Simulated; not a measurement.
# Si: a two-dimensional strain map, part 2 of 2

Aim: for Si, map the energy over biaxial and axial strain.

DFT LDA, scalar-relativistic, plane waves, PAW. Earlier steps stand in the parts before.

### Step 16. Point p = -0.025, q = 0.050

input.yaml

```yaml
crystal:
  lattice:
    - [2.5550292445, 0.0, 0.0]
    - [-1.2775146223, 2.2127202332, 0.0]
    - [0.0, 0.0, 2.5896721095]
  atoms:
    - { symbol: Si, position: [0.0, 0.0, 0.0] }
basis:
  ecutwfc: 420
kpoints:
  mp_grid: { grid: [24, 24, 20] }
hamiltonian:
  xc: lda
scf:
  occupations: { method: gaussian, width: 0.15 }
output:
  forces: true
  stress: true
  eigenvalues: true
```

Started as:

```sh
$ dft run input.yaml --threads 1 --pin off --max-ram 2560MiB --backend cpu --events-out ev --progress --plain --runs-dir out
```

The program printed, cut to the lines that bear on the results:

```text
Warning: RAYON_NUM_THREADS=1 ignored (pool sized by the plan → 1); use --threads N
[...]
Pseudopotentials: kind: paw
Pseudopotential: Si, paw, valence charge 4, recommended cutoff 420 eV (normal), Si.paw
Functional definition: SPW92
[...]
Crystal: 1 atoms, lattice volume = 14.641 Å³
Basis set: ecut = 420 eV, 291 PW (Γ)
Bands: 6, of which v1, the nominal top of the filled ones, is band 2 counted from 1 (1 counted from 0)
Symmetry: 24 space group operations
Space group: P6/mmm (ITA 191), of the structure as read, at distance tolerance 2.4e-5 Å
k-points: 671 of 11520
[...]
SCF iter   1: F=—  HF=-608.386350 eV  |F-HF|=—  |Δ(HF+E_count)|=         —  Δρ=4.97e-3  dr2=3.15e-3  ethr=1.77e-3  ⟨swp⟩=5.1  Hψ=37727  notcnv=0
[...]
SCF iter   6: F=-608.385007 eV  HF=-608.385007 eV  |F-HF|=4.77e-12  |Δ(HF+E_count)|=   3.01e-9  Δρ=2.60e-7  dr2=1.00e-11  ethr=1.77e-10  ⟨swp⟩=1.7  Hψ=12354  notcnv=0
[...]
SCF converged after 6 iterations
Free energy (F): -608.385007 eV
[...]
E sigma→0 (E₀):  -608.382885 eV
Entropy (-TS):   -0.004245 eV (-4.245 meV/atom)
Fermi energy:    10.025025 eV
[...]
--- Forces (eV/Å), atoms counted from 1 ---
  atom   1  Si     0.00000000     0.00000000     0.00000000
[...]
--- Stress (GPa, compression-positive) ---
        5.423233       0.000000       0.000000
        0.000000       5.423233       0.000000
        0.000000       0.000000     -11.944773
  P = ⅓ Tr σ = -0.3661 GPa (-3.661 kbar)
--- Band table (eV; the first three rows and the last of 671) ---
  k-point 0: bands = ["-4.1114", "15.8239", "16.6956", "21.7164", "21.7164", "23.0562"]
[...]
```

Run time: 9.7 s. Hardware: 1 thread of Intel Xeon at 2.50GHz (Skylake/Cascade Lake), shared host; peak memory 0.37 GiB.

### Step 17. Point p = 0.000, q = -0.025

input.yaml, as its differences from that of step 16:

```diff
@@ -2,5 +2,5 @@
   lattice:
-    - [2.5550292445, 0.0, 0.0]
-    - [-1.2775146223, 2.2127202332, 0.0]
-    - [0.0, 0.0, 2.5896721095]
+    - [2.6205428149, 0.0, 0.0]
+    - [-1.3102714075, 2.2694566494, 0.0]
+    - [0.0, 0.0, 2.4046955302]
   atoms:
```

Started as:

```sh
$ dft run input.yaml --threads 1 --pin off --max-ram 2560MiB --backend cpu --events-out ev --progress --plain --runs-dir out
```

The program printed, cut to the lines that bear on the results:

```text
[...]
SCF converged after 6 iterations
Free energy (F): -608.421922 eV
[...]
E sigma→0 (E₀):  -608.419677 eV
Entropy (-TS):   -0.004491 eV (-4.491 meV/atom)
Fermi energy:    10.418214 eV
[...]
--- Forces (eV/Å), atoms counted from 1 ---
  atom   1  Si     0.00000000     0.00000000     0.00000000
[...]
--- Stress (GPa, compression-positive) ---
        0.484998       0.000000       0.000000
        0.000000       0.484998       0.000000
        0.000000       0.000000       6.757774
  P = ⅓ Tr σ = 2.5759 GPa (25.759 kbar)
--- Band table (eV; the first three rows and the last of 671) ---
  k-point 0: bands = ["-3.9322", "18.1664", "19.2995", "20.3848", "20.3848", "22.4560"]
[...]
```

It took 9.6 s on 1 thread of Intel Xeon at 2.50GHz (Skylake/Cascade Lake), shared host; peak memory 0.37 GiB.

### Step 18. Point p = 0.000, q = 0.025

input.yaml, as its differences from that of step 17:

```diff
@@ -4,3 +4,3 @@
     - [-1.3102714075, 2.2694566494, 0.0]
-    - [0.0, 0.0, 2.4046955302]
+    - [0.0, 0.0, 2.5280132497]
   atoms:
```

Started as:

```sh
$ dft run input.yaml --threads 1 --pin off --max-ram 2560MiB --backend cpu --events-out ev --progress --plain --runs-dir out
```

The program printed, cut to the lines that bear on the results:

```text
[...]
SCF converged after 6 iterations
Free energy (F): -608.417264 eV
[...]
E sigma→0 (E₀):  -608.415094 eV
Entropy (-TS):   -0.004340 eV (-4.340 meV/atom)
Fermi energy:    9.718908 eV
[...]
--- Forces (eV/Å), atoms counted from 1 ---
  atom   1  Si    -0.00000000     0.00000000     0.00000000
[...]
--- Stress (GPa, compression-positive) ---
       -1.300746       0.000000       0.000000
        0.000000      -1.300746       0.000000
        0.000000       0.000000      -8.087770
  P = ⅓ Tr σ = -3.5631 GPa (-35.631 kbar)
--- Band table (eV; the first three rows and the last of 671) ---
  k-point 0: bands = ["-4.1828", "16.7318", "16.9640", "20.1244", "20.1244", "22.1026"]
[...]
```

Wall time 10 s (1 thread of Intel Xeon at 2.50GHz (Skylake/Cascade Lake), shared host); peak memory 0.37 GiB.

### Step 19. At p = 0.025, q = -0.050

input.yaml, as its differences from that of step 18:

```diff
@@ -2,5 +2,5 @@
   lattice:
-    - [2.6205428149, 0.0, 0.0]
-    - [-1.3102714075, 2.2694566494, 0.0]
-    - [0.0, 0.0, 2.5280132497]
+    - [2.6860563853, 0.0, 0.0]
+    - [-1.3430281927, 2.3261930656, 0.0]
+    - [0.0, 0.0, 2.3430366705]
   atoms:
```

Started as:

```sh
$ dft run input.yaml --threads 1 --pin off --max-ram 2560MiB --backend cpu --events-out ev --progress --plain --runs-dir out
```

The program printed, cut to the lines that bear on the results:

```text
Warning: RAYON_NUM_THREADS=1 ignored (pool sized by the plan → 1); use --threads N
[...]
Pseudopotentials: kind: paw
Pseudopotential: Si, paw, valence charge 4, recommended cutoff 420 eV (normal), Si.paw
Functional definition: SPW92
[...]
Crystal: 1 atoms, lattice volume = 14.640 Å³
Basis set: ecut = 420 eV, 277 PW (Γ)
Bands: 6, of which v1, the nominal top of the filled ones, is band 2 counted from 1 (1 counted from 0)
Symmetry: 24 space group operations
Space group: P6/mmm (ITA 191), of the structure as read, at distance tolerance 2.4e-5 Å
k-points: 671 of 11520
[...]
SCF iter   1: F=—  HF=-608.390740 eV  |F-HF|=—  |Δ(HF+E_count)|=         —  Δρ=4.60e-3  dr2=2.77e-3  ethr=1.77e-3  ⟨swp⟩=5.0  Hψ=37939  notcnv=0
[...]
SCF iter   6: F=-608.389438 eV  HF=-608.389438 eV  |F-HF|=2.61e-12  |Δ(HF+E_count)|=   4.11e-9  Δρ=2.05e-7  dr2=6.12e-12  ethr=2.44e-10  ⟨swp⟩=1.4  Hψ=12297  notcnv=0
[...]
SCF converged after 6 iterations
Free energy (F): -608.389438 eV
[...]
E sigma→0 (E₀):  -608.387739 eV
Entropy (-TS):   -0.003398 eV (-3.398 meV/atom)
Fermi energy:    10.084184 eV
[...]
--- Forces (eV/Å), atoms counted from 1 ---
  atom   1  Si    -0.00000000    -0.00000000     0.00000000
[...]
--- Stress (GPa, compression-positive) ---
       -4.567166      -0.000000       0.000000
       -0.000000      -4.567166       0.000000
        0.000000       0.000000      13.346779
  P = ⅓ Tr σ = 1.4041 GPa (14.041 kbar)
--- Band table (eV; the first three rows and the last of 671) ---
  k-point 0: bands = ["-4.0437", "18.1217", "18.8709", "18.8709", "20.4787", "21.5162"]
[...]
```

It took 9 s on 1 thread of Intel Xeon at 2.50GHz (Skylake/Cascade Lake), shared host; peak memory 0.37 GiB.

### Step 20. At p = 0.025, q = 0.000

input.yaml, as its differences from that of step 19:

```diff
@@ -4,3 +4,3 @@
     - [-1.3430281927, 2.3261930656, 0.0]
-    - [0.0, 0.0, 2.3430366705]
+    - [0.0, 0.0, 2.46635439]
   atoms:
```

Started as:

```sh
$ dft run input.yaml --threads 1 --pin off --max-ram 2560MiB --backend cpu --events-out ev --progress --plain --runs-dir out
```

The program printed, cut to the lines that bear on the results:

```text
[...]
SCF converged after 6 iterations
Free energy (F): -608.409868 eV
[...]
E sigma→0 (E₀):  -608.407391 eV
Entropy (-TS):   -0.004954 eV (-4.954 meV/atom)
Fermi energy:    9.421629 eV
[...]
--- Forces (eV/Å), atoms counted from 1 ---
  atom   1  Si    -0.00000000     0.00000000     0.00000000
[...]
--- Stress (GPa, compression-positive) ---
       -6.792136       0.000000       0.000000
        0.000000      -6.792136       0.000000
        0.000000       0.000000      -2.958242
  P = ⅓ Tr σ = -5.5142 GPa (-55.142 kbar)
--- Band table (eV; the first three rows and the last of 671) ---
  k-point 0: bands = ["-4.2705", "17.1022", "17.7159", "18.6446", "18.6446", "21.1934"]
[...]
```

It took 10 s on 1 thread of Intel Xeon at 2.50GHz (Skylake/Cascade Lake), shared host; peak memory 0.37 GiB.

### Step 21. Point p = 0.025, q = 0.050

input.yaml, as its differences from that of step 20:

```diff
@@ -4,3 +4,3 @@
     - [-1.3430281927, 2.3261930656, 0.0]
-    - [0.0, 0.0, 2.46635439]
+    - [0.0, 0.0, 2.5896721095]
   atoms:
```

Started as:

```sh
$ dft run input.yaml --threads 1 --pin off --max-ram 2560MiB --backend cpu --events-out ev --progress --plain --runs-dir out
```

The program printed, cut to the lines that bear on the results:

```text
[...]
SCF converged after 6 iterations
Free energy (F): -608.368776 eV
[...]
E sigma→0 (E₀):  -608.366489 eV
Entropy (-TS):   -0.004574 eV (-4.574 meV/atom)
Fermi energy:    8.768061 eV
[...]
--- Forces (eV/Å), atoms counted from 1 ---
  atom   1  Si     0.00000000    -0.00000000     0.00000000
[...]
--- Stress (GPa, compression-positive) ---
       -7.520630       0.000000       0.000000
        0.000000      -7.520630       0.000000
        0.000000       0.000000     -13.714662
  P = ⅓ Tr σ = -9.5853 GPa (-95.853 kbar)
--- Band table (eV; the first three rows and the last of 671) ---
  k-point 0: bands = ["-4.4986", "15.3631", "15.9900", "18.3967", "18.3967", "20.8640"]
[...]
```

Run time: 11 s. Hardware: 1 thread of Intel Xeon at 2.50GHz (Skylake/Cascade Lake), shared host; peak memory 0.38 GiB.

### Step 22. p = 0.050, q = -0.025

input.yaml, as its differences from that of step 21:

```diff
@@ -2,5 +2,5 @@
   lattice:
-    - [2.6860563853, 0.0, 0.0]
-    - [-1.3430281927, 2.3261930656, 0.0]
-    - [0.0, 0.0, 2.5896721095]
+    - [2.7515699556, 0.0, 0.0]
+    - [-1.3757849778, 2.3829294819, 0.0]
+    - [0.0, 0.0, 2.4046955302]
   atoms:
```

Started as:

```sh
$ dft run input.yaml --threads 1 --pin off --max-ram 2560MiB --backend cpu --events-out ev --progress --plain --runs-dir out
```

The program printed, cut to the lines that bear on the results:

```text
[...]
SCF converged after 6 iterations
Free energy (F): -608.371852 eV
[...]
E sigma→0 (E₀):  -608.370076 eV
Entropy (-TS):   -0.003550 eV (-3.550 meV/atom)
Fermi energy:    9.115920 eV
[...]
--- Forces (eV/Å), atoms counted from 1 ---
  atom   1  Si    -0.00000000    -0.00000000     0.00000000
[...]
--- Stress (GPa, compression-positive) ---
      -10.334100       0.000000       0.000000
       -0.000000     -10.334100       0.000000
        0.000000       0.000000       1.586200
  P = ⅓ Tr σ = -6.3607 GPa (-63.607 kbar)
--- Band table (eV; the first three rows and the last of 671) ---
  k-point 0: bands = ["-4.3739", "17.0522", "17.2651", "17.2651", "18.7850", "20.3262"]
[...]
```

Run time: 10 s. Hardware: 1 thread of Intel Xeon at 2.50GHz (Skylake/Cascade Lake), shared host; peak memory 0.37 GiB.

### Step 23. Point p = 0.050, q = 0.025

input.yaml, as its differences from that of step 22:

```diff
@@ -4,3 +4,3 @@
     - [-1.3757849778, 2.3829294819, 0.0]
-    - [0.0, 0.0, 2.4046955302]
+    - [0.0, 0.0, 2.5280132497]
   atoms:
```

Started as:

```sh
$ dft run input.yaml --threads 1 --pin off --max-ram 2560MiB --backend cpu --events-out ev --progress --plain --runs-dir out
```

The program printed, cut to the lines that bear on the results:

```text
[...]
SCF converged after 6 iterations
Free energy (F): -608.348910 eV
[...]
E sigma→0 (E₀):  -608.346393 eV
Entropy (-TS):   -0.005032 eV (-5.032 meV/atom)
Fermi energy:    8.488878 eV
[...]
--- Forces (eV/Å), atoms counted from 1 ---
  atom   1  Si    -0.00000000     0.00000000     0.00000000
[...]
--- Stress (GPa, compression-positive) ---
      -11.645291       0.000000       0.000000
        0.000000     -11.645291       0.000000
        0.000000       0.000000      -9.256928
  P = ⅓ Tr σ = -10.8492 GPa (-108.492 kbar)
--- Band table (eV; the first three rows and the last of 671) ---
  k-point 0: bands = ["-4.5777", "16.1188", "16.2580", "17.0505", "17.0505", "20.0246"]
[...]
```

Wall time 11 s (1 thread of Intel Xeon at 2.50GHz (Skylake/Cascade Lake), shared host); peak memory 0.38 GiB.

### Step 24. Point p = -0.025, q = -0.025

input.yaml, as its differences from that of step 23:

```diff
@@ -2,5 +2,5 @@
   lattice:
-    - [2.7515699556, 0.0, 0.0]
-    - [-1.3757849778, 2.3829294819, 0.0]
-    - [0.0, 0.0, 2.5280132497]
+    - [2.5550292445, 0.0, 0.0]
+    - [-1.2775146223, 2.2127202332, 0.0]
+    - [0.0, 0.0, 2.4046955302]
   atoms:
```

Started as:

```sh
$ dft run input.yaml --threads 1 --pin off --max-ram 2560MiB --backend cpu --events-out ev --progress --plain --runs-dir out
```

The program printed, cut to the lines that bear on the results:

```text
[...]
SCF converged after 6 iterations
Free energy (F): -608.402035 eV
[...]
E sigma→0 (E₀):  -608.399800 eV
Entropy (-TS):   -0.004470 eV (-4.470 meV/atom)
Fermi energy:    11.121010 eV
[...]
--- Forces (eV/Å), atoms counted from 1 ---
  atom   1  Si     0.00000000     0.00000000     0.00000000
[...]
--- Stress (GPa, compression-positive) ---
        9.013507       0.000000       0.000000
        0.000000       9.013507       0.000000
        0.000000       0.000000       9.931497
  P = ⅓ Tr σ = 9.3195 GPa (93.195 kbar)
--- Band table (eV; the first three rows and the last of 671) ---
  k-point 0: bands = ["-3.6967", "18.6756", "19.5628", "22.1527", "22.1527", "23.6337"]
[...]
```

Wall time 9.3 s (1 thread of Intel Xeon at 2.50GHz (Skylake/Cascade Lake), shared host); peak memory 0.36 GiB.

### Step 25. At p = -0.025, q = 0.025

input.yaml, as its differences from that of step 24:

```diff
@@ -4,3 +4,3 @@
     - [-1.2775146223, 2.2127202332, 0.0]
-    - [0.0, 0.0, 2.4046955302]
+    - [0.0, 0.0, 2.5280132497]
   atoms:
```

Started as:

```sh
$ dft run input.yaml --threads 1 --pin off --max-ram 2560MiB --backend cpu --events-out ev --progress --plain --runs-dir out
```

The program printed, cut to the lines that bear on the results:

```text
Warning: RAYON_NUM_THREADS=1 ignored (pool sized by the plan → 1); use --threads N
[...]
Pseudopotentials: kind: paw
Pseudopotential: Si, paw, valence charge 4, recommended cutoff 420 eV (normal), Si.paw
Functional definition: SPW92
[...]
Crystal: 1 atoms, lattice volume = 14.292 Å³
Basis set: ecut = 420 eV, 267 PW (Γ)
Bands: 6, of which v1, the nominal top of the filled ones, is band 2 counted from 1 (1 counted from 0)
Symmetry: 24 space group operations
Space group: P6/mmm (ITA 191), of the structure as read, at distance tolerance 2.4e-5 Å
k-points: 671 of 11520
[...]
SCF iter   1: F=—  HF=-608.407100 eV  |F-HF|=—  |Δ(HF+E_count)|=         —  Δρ=5.22e-3  dr2=3.48e-3  ethr=1.77e-3  ⟨swp⟩=5.1  Hψ=37759  notcnv=0
[...]
SCF iter   6: F=-608.405562 eV  HF=-608.405562 eV  |F-HF|=9.09e-13  |Δ(HF+E_count)|=   1.60e-9  Δρ=1.38e-7  dr2=2.32e-12  ethr=9.41e-11  ⟨swp⟩=1.8  Hψ=12390  notcnv=0
[...]
SCF converged after 6 iterations
Free energy (F): -608.405562 eV
[...]
E sigma→0 (E₀):  -608.403480 eV
Entropy (-TS):   -0.004163 eV (-4.163 meV/atom)
Fermi energy:    10.372618 eV
[...]
--- Forces (eV/Å), atoms counted from 1 ---
  atom   1  Si     0.00000000     0.00000000     0.00000000
[...]
--- Stress (GPa, compression-positive) ---
        6.636549       0.000000       0.000000
        0.000000       6.636549       0.000000
        0.000000       0.000000      -6.720646
  P = ⅓ Tr σ = 2.1842 GPa (21.842 kbar)
--- Band table (eV; the first three rows and the last of 671) ---
  k-point 0: bands = ["-3.9727", "16.9743", "17.3549", "21.8676", "21.8676", "23.2508"]
[...]
```

Wall time 9.7 s (1 thread of Intel Xeon at 2.50GHz (Skylake/Cascade Lake), shared host); peak memory 0.37 GiB.

### Step 26. At p = 0.025, q = -0.025

input.yaml, as its differences from that of step 25:

```diff
@@ -2,5 +2,5 @@
   lattice:
-    - [2.5550292445, 0.0, 0.0]
-    - [-1.2775146223, 2.2127202332, 0.0]
-    - [0.0, 0.0, 2.5280132497]
+    - [2.6860563853, 0.0, 0.0]
+    - [-1.3430281927, 2.3261930656, 0.0]
+    - [0.0, 0.0, 2.4046955302]
   atoms:
```

Started as:

```sh
$ dft run input.yaml --threads 1 --pin off --max-ram 2560MiB --backend cpu --events-out ev --progress --plain --runs-dir out
```

The program printed, cut to the lines that bear on the results:

```text
[...]
SCF converged after 6 iterations
Free energy (F): -608.409312 eV
[...]
E sigma→0 (E₀):  -608.407152 eV
Entropy (-TS):   -0.004321 eV (-4.321 meV/atom)
Fermi energy:    9.745301 eV
[...]
--- Forces (eV/Å), atoms counted from 1 ---
  atom   1  Si     0.00000000     0.00000000     0.00000000
[...]
--- Stress (GPa, compression-positive) ---
       -5.685154       0.000000       0.000000
        0.000000      -5.685154       0.000000
        0.000000       0.000000       3.784094
  P = ⅓ Tr σ = -2.5287 GPa (-25.287 kbar)
--- Band table (eV; the first three rows and the last of 671) ---
  k-point 0: bands = ["-4.1573", "17.6267", "18.7605", "18.7605", "19.0408", "21.3556"]
[...]
```

Wall time 11 s (1 thread of Intel Xeon at 2.50GHz (Skylake/Cascade Lake), shared host); peak memory 0.37 GiB.

### Step 27. Point p = 0.025, q = 0.025

input.yaml, as its differences from that of step 26:

```diff
@@ -4,3 +4,3 @@
     - [-1.3430281927, 2.3261930656, 0.0]
-    - [0.0, 0.0, 2.4046955302]
+    - [0.0, 0.0, 2.5280132497]
   atoms:
```

Started as:

```sh
$ dft run input.yaml --threads 1 --pin off --max-ram 2560MiB --backend cpu --events-out ev --progress --plain --runs-dir out
```

The program printed, cut to the lines that bear on the results:

```text
[...]
SCF converged after 6 iterations
Free energy (F): -608.395892 eV
[...]
E sigma→0 (E₀):  -608.393632 eV
Entropy (-TS):   -0.004520 eV (-4.520 meV/atom)
Fermi energy:    9.090708 eV
[...]
--- Forces (eV/Å), atoms counted from 1 ---
  atom   1  Si    -0.00000000    -0.00000000     0.00000000
[...]
--- Stress (GPa, compression-positive) ---
       -7.356458      -0.000000       0.000000
       -0.000000      -7.356458       0.000000
        0.000000       0.000000      -8.633969
  P = ⅓ Tr σ = -7.7823 GPa (-77.823 kbar)
--- Band table (eV; the first three rows and the last of 671) ---
  k-point 0: bands = ["-4.3840", "16.4935", "16.5541", "18.5236", "18.5236", "21.0294"]
[...]
```

Run time: 10 s. Hardware: 1 thread of Intel Xeon at 2.50GHz (Skylake/Cascade Lake), shared host; peak memory 0.37 GiB.

### Step 28. All points together

Energy above the undisturbed cell in meV/atom; points alike by symmetry are filled in, and a dash was not computed:

| p \ q | -0.050 | -0.025 | 0.000 | 0.025 | 0.050 |
| --- | --- | --- | --- | --- | --- |
| -0.050 | 128.3 | 88.6 | 72.9 | 74.4 | 90.6 |
| -0.025 | 59.4 | 26.0 | 15.0 | 22.5 | 43.0 |
| 0.000 | 32.6 | 6.1 | 0.0 | 10.8 | 35.7 |
| 0.025 | 38.6 | 18.7 | 18.2 | 32.2 | 59.3 |
| 0.050 | 73.1 | 56.2 | 61.1 | 79.1 | 107.9 |

Pressure in GPa:

| p \ q | -0.050 | -0.025 | 0.000 | 0.025 | 0.050 |
| --- | --- | --- | --- | --- | --- |
| -0.050 | 23.8 | 18.1 | 13.6 | 9.8 | 6.9 |
| -0.025 | 14.3 | 9.3 | 5.4 | 2.2 | -0.4 |
| 0.000 | 7.0 | 2.6 | -0.8 | -3.6 | -5.7 |
| 0.025 | 1.4 | -2.5 | -5.5 | -7.8 | -9.6 |
| 0.050 | -2.9 | -6.4 | -9.0 | -10.8 | -12.4 |

### Step 29. Summary of results

This closing draws on all 2 parts.

```
                         quantity                                        value
                    highest point  128.3 meV/atom at (p, q) = (-0.050, -0.050)
lowest point away from the origin              6.1 meV/atom at (0.000, -0.025)
```

In words: The undisturbed cell is the lowest computed point. At |p| = |q| = 0.050, points where p and q have the same sign cost 118.1 meV/atom on average, those of opposite sign 81.8: stretching in the plane is cheaper with a contraction along z.
